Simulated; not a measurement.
# TeAs: one candidate of a structure search

Aim: relax a trial structure of TeAs and see where it ends.

Computed with an electronic-structure code (DFT PBE, scalar-relativistic, plane waves, PAW, unless a step's input says otherwise).

2 further runs of the same task are left out: 1 that didn't finish, 1 set aside as unsound or not needed.

### Step 1. The system as given

The structure is tetragonal, space group P4/mmm (No. 123). Conventional cell: a = 3.750 Å, b = 3.750 Å, c = 4.441 Å, α = 90.00°, β = 90.00°, γ = 90.00°. Te (site symmetry 4/mmm) has 8 As at 3.46 Å and 4 Te at 3.75 Å as nearest neighbours. As (site symmetry 4/mmm) has 8 Te at 3.46 Å and 4 As at 3.75 Å as nearest neighbours.

Coordinates:

```
CELL_PARAMETERS angstrom
3.75002 0.00000 0.00000
0.00000 3.75002 0.00000
0.00000 0.00000 4.44078
ATOMIC_POSITIONS crystal
Te 0.00000 0.00000 0.00000
As 0.50000 0.50000 0.50000
```

A structure generator made this guess: species swapped into a database cell of YIn (P4/mmm, No. 123), with Te on the Y sites and As on the In sites. Its size is a rough estimate.

### Step 2. The guess as it stands, on a coarse mesh

File input.yaml:

```yaml
crystal:
  lattice:
    - [3.75001983, 0.0, 0.0]
    - [0.0, 3.75001983, 0.0]
    - [0.0, 0.0, 4.44078317]
  atoms:
    - { symbol: Te, position: [0.0, 0.0, 0.0] }
    - { symbol: As, position: [0.5, 0.5, 0.5] }
basis:
  ecutwfc: 420
kpoints:
  mp_grid: { grid: [4, 4, 4] }
hamiltonian:
  xc: pbe
scf:
  occupations: { method: gaussian, width: 0.1 }
  lower_state_search: "off"
output:
  forces: true
  stress: true
  eigenvalues: true
```

On the command line:

```
$ dft run input.yaml --threads 1 --pin off --max-ram 2560MiB --backend cpu --events-out ev --progress --plain --runs-dir out
```

Standard output (excerpt; [...] marks lines left out):

```text
[...]
SCF converged after 7 iterations
Free energy (F): -11834.695571 eV
[...]
E sigma→0 (E₀):  -11834.695313 eV
Entropy (-TS):   -0.000517 eV (-0.258 meV/atom)
Fermi energy:    7.564222 eV
[...]
--- Forces (eV/Å), atoms counted from 1 ---
  atom   1  Te    -0.00000000    -0.00000000     0.00000000
  atom   2  As     0.00000000    -0.00000000    -0.00000000
[...]
--- Stress (GPa, compression-positive) ---
       -9.325762       0.000000       0.000000
        0.000000      -9.325762      -0.000000
        0.000000      -0.000000     -11.578443
  P = ⅓ Tr σ = -10.0767 GPa (-100.767 kbar)
--- Band table (eV; the first three rows and the last of 18) ---
  k-point 0: bands = ["-29.5982", "-29.5872", "-29.5585", "-29.5585", "-29.5574", "-28.4657", "-28.4629", "-28.4466", "-28.4466", "-28.4435", "-4.8793", "-1.2176", "4.4981", "6.4269", "6.4269", "10.2822", "10.3066", "10.3066", "11.5548", "12.2402"]
[...]
```

It took 1.4 s on 1 thread of Arm Neoverse V2, shared host; peak memory 0.3 GiB.

Read-out: pressure -10.1 GPa, largest force 0.00 eV/Å, gap on this mesh none (metal). A guess like this is first relaxed loosely on the coarse mesh.

### Step 3. A loose first relaxation

Changes to input.yaml since step 2:

```diff
@@ -21 +21,6 @@
   eigenvalues: true
+relax:
+  adjacent_minimum: "off"
+  f_tol: 0.04
+  max_steps: 70
+  cell: { stress_tol: 0.4 }
```

On the command line:

```
$ dft run input.yaml --threads 1 --pin off --max-ram 2560MiB --backend cpu --events-out ev --progress --plain --runs-dir out
```

Standard output:

```text
Warning: RAYON_NUM_THREADS=1 ignored (pool sized by the plan → 1); use --threads N
Engine: dft, aarch64-unknown-linux-gnu
Pseudopotentials: kind: paw
Pseudopotential: Te, paw, valence charge 16, recommended cutoff 420 eV (normal), Te.paw
Pseudopotential: As, paw, valence charge 15, recommended cutoff 420 eV (normal), As.paw
Functional definition: PBE
  parameter kappa = 0.804
  parameter beta = 0.06672455060314922
  exchange = pbe_x(kappa = kappa, mu = beta*pi^2/3)
  correlation = pbe_c(beta = beta)
Crystal: 2 atoms, lattice volume = 62.449 Å³
Basis set: ecut = 420 eV, 1223 PW (Γ), exchange–correlation on 54×54×60 points (8 copies of the dense FFT grid, shifted against one another)
Bands: 20, of which v1, the nominal top of the filled ones, is band 16 counted from 1 (15 counted from 0)
Symmetry: 16 space group operations
Space group: P4/mmm (ITA 123), of the structure as read, at distance tolerance 4.0e-5 Å
k-points: 18 of 64
Non-local potential: Te, projectors of the file, l = 0: 2, l = 1: 2, l = 2: 2, l = 3: 2
Non-local potential: As, projectors of the file, l = 0: 2, l = 1: 2, l = 2: 3, l = 3: 1
PAW form: soft (Blöchl's): semilocal exchange-correlation on the pseudo side does not see the compensation charge
PAW one-centre angular grid: Te, 590 points (default); XC on 64 Gauss nodes
PAW one-centre angular grid: As, 590 points (default); XC on 64 Gauss nodes
Initial density: superposition of atomic densities (neutral atoms: chi_scale 0, normalization atom), corrected by the library's trained network
Initial wavefunctions: pseudopotential atomic-orbital guess
Functional: x = pbe(κ = 0.804, μ = 0.2195149727645171), c = pbe(β = 0.06672455060314922)
SCF iter   1: F=—  HF=-11834.703193 eV  |F-HF|=—  |Δ(HF+E_count)|=         —  Δρ=4.49e-3  dr2=3.40e-2  ethr=1.77e-3  ⟨swp⟩=5.8  Hψ=1736  notcnv=0
preconditioner: auto → Resta (q_TF=auto, 2.428 Å⁻¹)  ε∞=4.0  [insulator: Δε(μ)=0.356 eV  Ē_g=8.964 eV  σ=0.100 eV  W_gap=0.99  n_scr=18 (ndim 8)  ℏωp=15.6 eV  f_vac=0.000  D(μ)=0.03/eV (n_scr^D=0)  ε∞_Penn≈4.0]
SCF iter   2: F=—  HF=-11834.697714 eV  |F-HF|=—  |Δ(HF+E_count)|=   5.48e-3  Δρ=2.52e-3  dr2=1.07e-2  ethr=1.10e-4  ⟨swp⟩=1.1  Hψ=506  notcnv=0
SCF iter   3: F=—  HF=-11834.695682 eV  |F-HF|=—  |Δ(HF+E_count)|=   2.03e-3  Δρ=3.38e-4  dr2=6.31e-5  ethr=3.46e-5  ⟨swp⟩=2.1  Hψ=394  notcnv=0
SCF iter   4: F=—  HF=-11834.695582 eV  |F-HF|=—  |Δ(HF+E_count)|=   1.00e-4  Δρ=1.59e-4  dr2=1.17e-5  ethr=2.04e-7  ⟨swp⟩=2.0  Hψ=630  notcnv=0
SCF iter   5: F=—  HF=-11834.695573 eV  |F-HF|=—  |Δ(HF+E_count)|=   8.43e-6  Δρ=6.70e-5  dr2=4.17e-6  ethr=3.77e-8  ⟨swp⟩=2.0  Hψ=629  notcnv=0
SCF iter   6: F=—  HF=-11834.695571 eV  |F-HF|=—  |Δ(HF+E_count)|=   1.87e-6  Δρ=2.52e-5  dr2=3.98e-7  ethr=1.35e-8  ⟨swp⟩=2.0  Hψ=609  notcnv=0
SCF iter   7: F=-11834.695571 eV  HF=-11834.695571 eV  |F-HF|=4.05e-9  |Δ(HF+E_count)|=   1.35e-7  Δρ=3.77e-6  dr2=1.27e-8  ethr=3.23e-10  ⟨swp⟩=7.3  Hψ=1758  notcnv=0
SCF 1 converged in 7 iterations: F = -11834.695571 eV  dr2 = 1.27e-8
relax step   1: F+E_penalty+E_count = -11834.69557109 eV  Δ(F+E_penalty+E_count) = +0.000e0 eV  max|allowed force component| = 2.829e-29 eV/Å  Δτ_max = 0.0000 Å  P = -10.077 GPa  Ω = 62.449 Å³  (7 SCF iters, dr2 threshold 1.00e-7 eV, accepted)
Crystal: 2 atoms, lattice volume = 55.325 Å³
Basis set: ecut = 420 eV, 1063 PW (Γ), exchange–correlation on 54×54×60 points (8 copies of the dense FFT grid, shifted against one another)
Initial density: handed on by an earlier stage of this run
Initial wavefunctions: those handed on with the density
iter 1 solved again at ethr=2.94e-5 eV; its pass at ethr=3.10e-3 eV (dr2=9.12e-3 eV) is discarded
SCF iter   1: F=—  HF=-11835.103331 eV  |F-HF|=—  |Δ(HF+E_count)|=         —  Δρ=2.49e-3  dr2=9.05e-3  ethr=2.94e-5  ⟨swp⟩=2.0  Hψ=2141  notcnv=0
preconditioner: auto → Resta (q_TF=auto, 2.477 Å⁻¹)  ε∞=4.1  [insulator: Δε(μ)=0.306 eV  Ē_g=9.480 eV  σ=0.100 eV  W_gap=0.97  n_scr=18 (ndim 8)  ℏωp=16.6 eV  f_vac=0.000  D(μ)=0.06/eV (n_scr^D=0)  ε∞_Penn≈4.1]
SCF iter   2: F=—  HF=-11835.101444 eV  |F-HF|=—  |Δ(HF+E_count)|=   1.89e-3  Δρ=8.47e-4  dr2=5.78e-4  ethr=2.92e-5  ⟨swp⟩=1.7  Hψ=378  notcnv=0
SCF iter   3: F=—  HF=-11835.101378 eV  |F-HF|=—  |Δ(HF+E_count)|=   6.59e-5  Δρ=4.13e-4  dr2=1.04e-4  ethr=1.86e-6  ⟨swp⟩=2.3  Hψ=513  notcnv=0
SCF iter   4: F=—  HF=-11835.101393 eV  |F-HF|=—  |Δ(HF+E_count)|=   1.53e-5  Δρ=1.53e-4  dr2=1.26e-5  ethr=3.35e-7  ⟨swp⟩=2.4  Hψ=524  notcnv=0
SCF iter   5: F=—  HF=-11835.101397 eV  |F-HF|=—  |Δ(HF+E_count)|=   3.73e-6  Δρ=2.69e-5  dr2=3.50e-7  ethr=4.07e-8  ⟨swp⟩=2.4  Hψ=533  notcnv=0
SCF iter   6: F=-11835.101397 eV  HF=-11835.101397 eV  |F-HF|=3.42e-8  |Δ(HF+E_count)|=   2.19e-7  Δρ=1.04e-5  dr2=4.51e-8  ethr=6.45e-10  ⟨swp⟩=5.9  Hψ=1512  notcnv=0
SCF 2 converged in 6 iterations: F = -11835.101397 eV  dr2 = 4.51e-8
relax step   2: F+E_penalty+E_count = -11835.10139716 eV  Δ(F+E_penalty+E_count) = -4.058e-1 eV  max|allowed force component| = 9.861e-32 eV/Å  Δτ_max = 0.0000 Å  P = -7.378 GPa  Ω = 55.325 Å³  energy of the carried Pulay correction = +9.483e-4 eV  (6 SCF iters, dr2 threshold 2.00e-7 eV, accepted)
Crystal: 2 atoms, lattice volume = 48.251 Å³
Basis set: ecut = 420 eV, 945 PW (Γ), exchange–correlation on 54×54×60 points (8 copies of the dense FFT grid, shifted against one another)
iter 1 solved again at ethr=3.40e-5 eV; its pass at ethr=3.10e-3 eV (dr2=1.05e-2 eV) is discarded
SCF iter   1: F=—  HF=-11835.303769 eV  |F-HF|=—  |Δ(HF+E_count)|=         —  Δρ=3.12e-3  dr2=1.03e-2  ethr=3.40e-5  ⟨swp⟩=2.0  Hψ=2158  notcnv=0
preconditioner: auto → none  [insulator: Δε(μ)=0.218 eV  Ē_g=10.144 eV  σ=0.100 eV  W_gap=0.87  n_scr=14 (ndim 8)  ℏωp=17.7 eV  f_vac=0.000  D(μ)=0.21/eV (n_scr^D=0)  ε∞_Penn≈4.1]
SCF iter   2: F=—  HF=-11835.301724 eV  |F-HF|=—  |Δ(HF+E_count)|=   2.04e-3  Δρ=1.45e-3  dr2=2.02e-3  ethr=3.34e-5  ⟨swp⟩=1.4  Hψ=367  notcnv=0
SCF iter   3: F=—  HF=-11835.301376 eV  |F-HF|=—  |Δ(HF+E_count)|=   3.48e-4  Δρ=2.10e-4  dr2=2.65e-5  ethr=6.51e-6  ⟨swp⟩=1.8  Hψ=397  notcnv=0
SCF iter   4: F=—  HF=-11835.301377 eV  |F-HF|=—  |Δ(HF+E_count)|=   6.42e-7  Δρ=9.29e-5  dr2=1.67e-6  ethr=8.54e-8  ⟨swp⟩=2.0  Hψ=550  notcnv=0
iter 5 did not close the SCF: its close was put off for the readings that it lacked (scf_convergence_deferred on its scf_iter line)
SCF iter   5: F=-11835.301380 eV  HF=-11835.301380 eV  |F-HF|=9.11e-9  |Δ(HF+E_count)|=   3.75e-6  Δρ=1.77e-5  dr2=1.51e-7  ethr=5.38e-9  ⟨swp⟩=2.0  Hψ=547  notcnv=0
SCF iter   6: F=-11835.301381 eV  HF=-11835.301381 eV  |F-HF|=6.53e-10  |Δ(HF+E_count)|=   9.53e-8  Δρ=3.27e-6  dr2=5.05e-9  ethr=4.89e-10  ⟨swp⟩=3.6  Hψ=1553  notcnv=0
SCF 3 converged in 6 iterations: F = -11835.301381 eV  dr2 = 5.05e-9
relax step   3: F+E_penalty+E_count = -11835.30138051 eV  Δ(F+E_penalty+E_count) = -2.000e-1 eV  max|allowed force component| = 1.479e-31 eV/Å  Δτ_max = 0.0000 Å  P = -0.587 GPa  Ω = 48.251 Å³  energy of the carried Pulay correction = +2.011e-3 eV  (6 SCF iters, dr2 threshold 2.00e-7 eV, accepted)
Crystal: 2 atoms, lattice volume = 47.780 Å³
iter 1 solved again at ethr=2.72e-7 eV; its pass at ethr=3.10e-3 eV (dr2=8.44e-5 eV) is discarded
SCF iter   1: F=—  HF=-11835.302037 eV  |F-HF|=—  |Δ(HF+E_count)|=         —  Δρ=2.87e-4  dr2=8.06e-5  ethr=2.72e-7  ⟨swp⟩=3.0  Hψ=2204  notcnv=0
preconditioner: auto → none  [insulator: Δε(μ)=0.169 eV  Ē_g=10.200 eV  σ=0.100 eV  W_gap=0.77  n_scr=14 (ndim 8)  ℏωp=17.8 eV  f_vac=0.000  D(μ)=0.36/eV (n_scr^D=0)  ε∞_Penn≈4.1]
SCF iter   2: F=—  HF=-11835.302029 eV  |F-HF|=—  |Δ(HF+E_count)|=   8.09e-6  Δρ=1.34e-4  dr2=1.63e-5  ethr=2.60e-7  ⟨swp⟩=1.3  Hψ=366  notcnv=0
SCF iter   3: F=—  HF=-11835.302026 eV  |F-HF|=—  |Δ(HF+E_count)|=   2.62e-6  Δρ=1.78e-5  dr2=1.54e-7  ethr=5.26e-8  ⟨swp⟩=1.8  Hψ=402  notcnv=0
iter 4 did not close the SCF: its close was put off for the readings that it lacked (scf_convergence_deferred on its scf_iter line)
SCF iter   4: F=-11835.302026 eV  HF=-11835.302026 eV  |F-HF|=2.96e-8  |Δ(HF+E_count)|=   4.67e-8  Δρ=8.62e-6  dr2=1.44e-8  ethr=4.95e-10  ⟨swp⟩=2.0  Hψ=550  notcnv=0
iter 5 did not close the SCF: its close was put off for the readings that it lacked (scf_convergence_deferred on its scf_iter line)
SCF iter   5: F=-11835.302026 eV  HF=-11835.302026 eV  |F-HF|=1.02e-9  |Δ(HF+E_count)|=   3.27e-8  Δρ=1.22e-6  dr2=1.32e-9  ethr=4.64e-11  ⟨swp⟩=2.1  Hψ=470  notcnv=0
SCF iter   6: F=-11835.302026 eV  HF=-11835.302026 eV  |F-HF|=1.27e-11  |Δ(HF+E_count)|=  1.29e-10  Δρ=3.15e-7  dr2=4.85e-11  ethr=4.26e-12  ⟨swp⟩=1.3  Hψ=1154  notcnv=0
SCF 4 converged in 6 iterations: F = -11835.302026 eV  dr2 = 4.85e-11
relax step   4: F+E_penalty+E_count = -11835.30202616 eV  Δ(F+E_penalty+E_count) = -6.457e-4 eV  max|allowed force component| = 2.465e-31 eV/Å  Δτ_max = 0.0000 Å  P = +0.110 GPa  Ω = 47.780 Å³  energy of the carried Pulay correction = +2.087e-3 eV  (6 SCF iters, dr2 threshold 2.00e-7 eV, accepted)
Crystal: 2 atoms, lattice volume = 47.805 Å³
iter 1 solved again at ethr=4.04e-8 eV; its pass at ethr=3.10e-3 eV (dr2=1.25e-5 eV) is discarded
SCF iter   1: F=—  HF=-11835.302181 eV  |F-HF|=—  |Δ(HF+E_count)|=         —  Δρ=1.25e-4  dr2=1.13e-5  ethr=4.04e-8  ⟨swp⟩=3.0  Hψ=2263  notcnv=0
preconditioner: auto → none  [insulator: Δε(μ)=0.182 eV  Ē_g=10.192 eV  σ=0.100 eV  W_gap=0.80  n_scr=14 (ndim 8)  ℏωp=17.8 eV  f_vac=0.000  D(μ)=0.30/eV (n_scr^D=0)  ε∞_Penn≈4.1]
SCF iter   2: F=—  HF=-11835.302186 eV  |F-HF|=—  |Δ(HF+E_count)|=   4.71e-6  Δρ=5.29e-5  dr2=1.96e-6  ethr=3.64e-8  ⟨swp⟩=1.4  Hψ=374  notcnv=0
iter 3 did not close the SCF: its close was put off for the readings that it lacked (scf_convergence_deferred on its scf_iter line)
SCF iter   3: F=-11835.302185 eV  HF=-11835.302185 eV  |F-HF|=1.20e-9  |Δ(HF+E_count)|=   3.08e-7  Δρ=8.42e-6  dr2=3.47e-8  ethr=6.34e-9  ⟨swp⟩=1.9  Hψ=412  notcnv=0
iter 4 did not close the SCF: its close was put off for the readings that it lacked (scf_convergence_deferred on its scf_iter line)
SCF iter   4: F=-11835.302185 eV  HF=-11835.302185 eV  |F-HF|=1.68e-9  |Δ(HF+E_count)|=   1.50e-8  Δρ=2.23e-6  dr2=1.25e-9  ethr=1.12e-10  ⟨swp⟩=2.0  Hψ=460  notcnv=0
iter 5 did not close the SCF: its close was put off for the readings that it lacked (scf_convergence_deferred on its scf_iter line)
SCF iter   5: F=-11835.302185 eV  HF=-11835.302185 eV  |F-HF|=8.19e-11  |Δ(HF+E_count)|=   2.00e-9  Δρ=3.53e-7  dr2=7.12e-11  ethr=4.03e-12  ⟨swp⟩=2.0  Hψ=549  notcnv=0
SCF iter   6: F=-11835.302185 eV  HF=-11835.302185 eV  |F-HF|=3.64e-12  |Δ(HF+E_count)|=  1.09e-11  Δρ=1.12e-7  dr2=3.79e-12  ethr=1.00e-12  ⟨swp⟩=1.2  Hψ=927  notcnv=0
SCF 5 converged in 6 iterations: F = -11835.302185 eV  dr2 = 3.79e-12
relax step   5: F+E_penalty+E_count = -11835.30218534 eV  Δ(F+E_penalty+E_count) = -1.592e-4 eV  max|allowed force component| = 1.479e-30 eV/Å  Δτ_max = 0.0000 Å  P = +0.062 GPa  Ω = 47.805 Å³  energy of the carried Pulay correction = +2.083e-3 eV  (6 SCF iters, dr2 threshold 2.00e-7 eV, accepted)
Basis set: ecut = 420 eV, 945 PW (Γ), exchange–correlation on 48×48×54 points (8 copies of the dense FFT grid, shifted against one another)
Initial wavefunctions: pseudopotential atomic-orbital guess (no wavefunctions were taken with the density)
iter 1 solved again at ethr=1.41e-7 eV; its pass at ethr=3.10e-3 eV (dr2=4.36e-5 eV) is discarded
SCF iter   1: F=—  HF=-11835.300681 eV  |F-HF|=—  |Δ(HF+E_count)|=         —  Δρ=1.55e-4  dr2=1.75e-6  ethr=1.41e-7  ⟨swp⟩=3.1  Hψ=2565  notcnv=0
preconditioner: auto → none  [insulator: Δε(μ)=0.184 eV  Ē_g=10.192 eV  σ=0.100 eV  W_gap=0.81  n_scr=14 (ndim 8)  ℏωp=17.8 eV  f_vac=0.000  D(μ)=0.30/eV (n_scr^D=0)  ε∞_Penn≈4.1]
SCF iter   2: F=—  HF=-11835.300659 eV  |F-HF|=—  |Δ(HF+E_count)|=   2.23e-5  Δρ=7.94e-5  dr2=6.04e-7  ethr=5.64e-9  ⟨swp⟩=2.0  Hψ=633  notcnv=0
SCF iter   3: F=—  HF=-11835.300660 eV  |F-HF|=—  |Δ(HF+E_count)|=   1.11e-6  Δρ=2.05e-5  dr2=3.51e-8  ethr=1.95e-9  ⟨swp⟩=2.6  Hψ=509  notcnv=0
SCF iter   4: F=—  HF=-11835.300660 eV  |F-HF|=—  |Δ(HF+E_count)|=   9.51e-8  Δρ=3.32e-6  dr2=1.78e-9  ethr=1.13e-10  ⟨swp⟩=2.0  Hψ=549  notcnv=0
iter 5 did not close the SCF: its close was put off for the readings that it lacked (scf_convergence_deferred on its scf_iter line)
SCF iter   5: F=-11835.300660 eV  HF=-11835.300660 eV  |F-HF|=9.09e-12  |Δ(HF+E_count)|=   1.96e-9  Δρ=4.79e-7  dr2=4.50e-11  ethr=5.74e-12  ⟨swp⟩=2.6  Hψ=515  notcnv=0
SCF iter   6: F=-11835.300660 eV  HF=-11835.300660 eV  |F-HF|=0.00e0  |Δ(HF+E_count)|=  1.82e-11  Δρ=4.57e-8  dr2=1.23e-12  ethr=1.00e-12  ⟨swp⟩=2.3  Hψ=1169  notcnv=0
SCF 6 converged in 6 iterations: F = -11835.300660 eV  dr2 = 1.23e-12
relax step   6: F+E_penalty+E_count = -11835.30065982 eV  Δ(F+E_penalty+E_count) = +1.526e-3 eV  max|allowed force component| = 3.451e-31 eV/Å  Δτ_max = 0.0000 Å  P = +0.046 GPa  Ω = 47.805 Å³  stress off target by 1.07e-1 GPa  SCF on the basis re-selected at this cell (its energy is not comparable with the rows above)  (6 SCF iters)
basis re-selected at this cell: Δ(F+E_penalty+E_count) = +1.526e-3 eV, ΔP = -0.016 GPa vs the last step (what re-selecting the basis moved, of the pressure what is left beyond the Pulay correction that the steps carried, after the strain that the cell walked since its last selection, with what the two solves' SCF thresholds leave and, on support functions, any second-order correction that the steps lacked; it is no measure of the basis error at this ecutwfc). The dense FFT grid was sized anew with the basis: this SCF ran on 24×24×27 points, the steps before it on 27×27×30, so part of this shift can come from that change (see relax.cell in the input reference). This SCF's stress stands 1.07e-1 GPa from its target on what of the cell is left free (relax.cell.stress_tol is 4.00e-1 GPa) and its largest allowed force component is 3.45e-31 eV/Å (relax.f_tol is 4.00e-2 eV/Å): within both
SCF converged after 6 iterations
Free energy (F): -11835.300660 eV
Harris-Foulkes:  -11835.300660 eV  (|F-HF|=0.00e0)
Internal energy: -11835.299176 eV  (E = F + TS)
E sigma→0 (E₀):  -11835.299918 eV
Entropy (-TS):   -0.001484 eV (-0.742 meV/atom)
Fermi energy:    11.769602 eV
--- Per-component energies (eV) ---
  E_band       = -436.819841
  E_kinetic    = 281.590071
  E_local      = -2522.565619  (includes V_loc(G=0)·N_el)
  E_nonlocal   = -981.998433
  E_hartree    = 1556.928542
  E_xc         = -203.306835
  E_vxc        = -183.012063  (∫ρ·V_xc dr)
  E_paw        = -6495.491145  (= ΣΔE_a)
  E_vpaw       = -144.690728  (= ΣTr[D̂ρ^β])
  E_aug_tail   = -0.000155  (compensation charges beyond the density's cutoff)
  E_ewald      = -3470.455601
  E_smearing   = -0.001484  (= −TS)
  E_closure    = -0.000000  (closes the sum)
  Σ components = -11835.300660   (vs F -11835.300660, Δ=0.00e0)
--- Forces (eV/Å), atoms counted from 1 ---
  atom   1  Te    -0.00000000     0.00000000     0.00000000
  atom   2  As     0.00000000     0.00000000     0.00000000
  max |Σ_I F_I| component: 9.86e-32 eV/Å
--- Stress (GPa, compression-positive) ---
        0.107124      -0.000000       0.000000
       -0.000000       0.107124       0.000000
        0.000000       0.000000      -0.076552
  P = ⅓ Tr σ = 0.0459 GPa (0.459 kbar)
--- Band table (eV; the first three rows and the last of 18) ---
  k-point 0: bands = ["-25.8295", "-25.8013", "-25.7686", "-25.7643", "-25.7643", "-24.3546", "-24.3479", "-24.3291", "-24.3291", "-24.3265", "-2.6757", "3.5206", "7.6244", "9.9232", "9.9232", "14.8379", "15.5350", "15.7343", "15.8625", "15.8625"]
  k-point 1: bands = ["-25.8294", "-25.8012", "-25.7666", "-25.7646", "-25.7646", "-24.3546", "-24.3480", "-24.3294", "-24.3294", "-24.3260", "-2.1516", "1.8335", "9.0074", "10.4765", "10.4765", "13.9429", "14.3800", "14.3800", "16.0687", "16.7716"]
  k-point 2: bands = ["-25.8293", "-25.8011", "-25.7649", "-25.7649", "-25.7646", "-24.3546", "-24.3480", "-24.3298", "-24.3298", "-24.3255", "-0.9495", "-0.1390", "10.8434", "11.6826", "11.8667", "11.8667", "12.3018", "12.3018", "17.5077", "17.8681"]
  k-point 17: bands = ["-25.8137", "-25.7929", "-25.7708", "-25.7708", "-25.7516", "-24.3518", "-24.3443", "-24.3316", "-24.3316", "-24.3219", "1.7320", "2.2668", "7.7002", "7.7002", "8.5979", "8.5979", "8.7290", "9.2027", "23.6257", "24.8001"]
--- Relaxed structure (5 steps of the walk, 5 accepted, 1 SCFs on fresh bases) ---
  F+E_penalty+E_count = -11835.30065982 eV   max|allowed force component| = 3.451e-31 eV/Å   (the final SCF, on the basis selected at the relaxed cell)
  cell:  # Å, volume = 47.8048 Å³
    - [3.458973748464965, 1.0125935924644579e-33, -5.0060788439193e-33]
    - [1.0125935924644579e-33, 3.458973748464965, 9.101964876085014e-35]
    - [-6.790497130579632e-33, 1.0778570319093343e-34, 3.995557883782093]
  atoms:
    - { symbol: Te, position: [2.3632640389849322e-34, 1.3040081709169832e-36, -2.10545791328075e-35] }
    - { symbol: As, position: [0.49999999999999994, 0.49999999999999994, 0.4999999999999999] }
```

Run time: 8.2 s. Hardware: 1 thread of Arm Neoverse V2, shared host; peak memory 0.32 GiB.

Step by step:

```
step  E - E(step 1) (eV/cell)  largest force component (eV/Å)  pressure (GPa)  volume (Å³)
   1                   0.0000                          0.0000          -10.08        62.45
   2                  -0.4058                          0.0000           -7.38        55.33
   3                  -0.6058                          0.0000           -0.59        48.25
   4                  -0.6065                          0.0000            0.11        47.78
   5                  -0.6066                          0.0000            0.06        47.80
   6                  -0.6051                          0.0000            0.05        47.80
```

Step 1 is the start. Step 6 repeats the geometry before it on a plane-wave basis chosen anew for that cell, so its energy need not be comparable with the rows above.

|  | before | after | change |
| --- | --- | --- | --- |
| a (Å) | 3.750 | 3.459 | -7.8 % |
| b (Å) | 3.750 | 3.459 | -7.8 % |
| c (Å) | 4.441 | 3.996 | -10.0 % |
| volume (Å³/atom) | 31.22 | 23.90 | -23.4 % |
| shortest distance (Å) | 3.459 | 3.158 | -8.7 % |
| space group (0.01 Å) | P4/mmm | P4/mmm | same |

Forces and stress were held to the start's 16 operations: a distortion of lower symmetry was not tested.

### Step 4. Coarse relaxation, continued

The end of the coarse run is made exact in the group found at a tolerance of 0.06 Å and reduced to its primitive cell.

Changes to input.yaml since step 3:

```diff
@@ -2,5 +2,5 @@
   lattice:
-    - [3.75001983, 0.0, 0.0]
-    - [0.0, 3.75001983, 0.0]
-    - [0.0, 0.0, 4.44078317]
+    - [3.4589737485, 0.0, 0.0]
+    - [0.0, 3.4589737485, 0.0]
+    - [0.0, 0.0, 3.9955578838]
   atoms:
@@ -11,3 +11,3 @@
 kpoints:
-  mp_grid: { grid: [4, 4, 4] }
+  mp_grid: { grid: [6, 6, 4] }
 hamiltonian:
```

On the command line:

```
$ dft run input.yaml --threads 1 --pin off --max-ram 2560MiB --backend cpu --events-out ev --progress --plain --runs-dir out
```

Standard output (excerpt; [...] marks lines left out):

```text
[...]
relax step   6: F+E_penalty+E_count = -11835.23550333 eV  Δ(F+E_penalty+E_count) = -4.755e-5 eV  max|allowed force component| = 1.578e-30 eV/Å  Δτ_max = 0.0000 Å  P = -0.055 GPa  Ω = 47.527 Å³  stress off target by 1.32e-1 GPa  SCF on the basis re-selected at this cell (its energy is not [...]
SCF converged after 4 iterations
Free energy (F): -11835.235503 eV
[...]
E sigma→0 (E₀):  -11835.232902 eV
[...]
  F+E_penalty+E_count = -11835.23550333 eV   max|allowed force component| = 1.578e-30 eV/Å   (the final SCF, on the basis selected at the relaxed cell)
  cell:  # Å, volume = 47.5274 Å³
    - [3.5787549012104463, 3.6710792589756896e-34, 0.0]
    - [3.6710792589756896e-34, 3.5787549012104463, 0.0]
    - [0.0, 0.0, 3.710906392443365]
  atoms:
    - { symbol: Te, position: [-6.681235712525436e-36, 6.953106952099207e-36, 0.0] }
    - { symbol: As, position: [0.5000000000000001, 0.5000000000000001, 0.5] }
```

Wall time 9.5 s (1 thread of Arm Neoverse V2, shared host); peak memory 0.32 GiB.

(Part 1 of 4 ends here.)
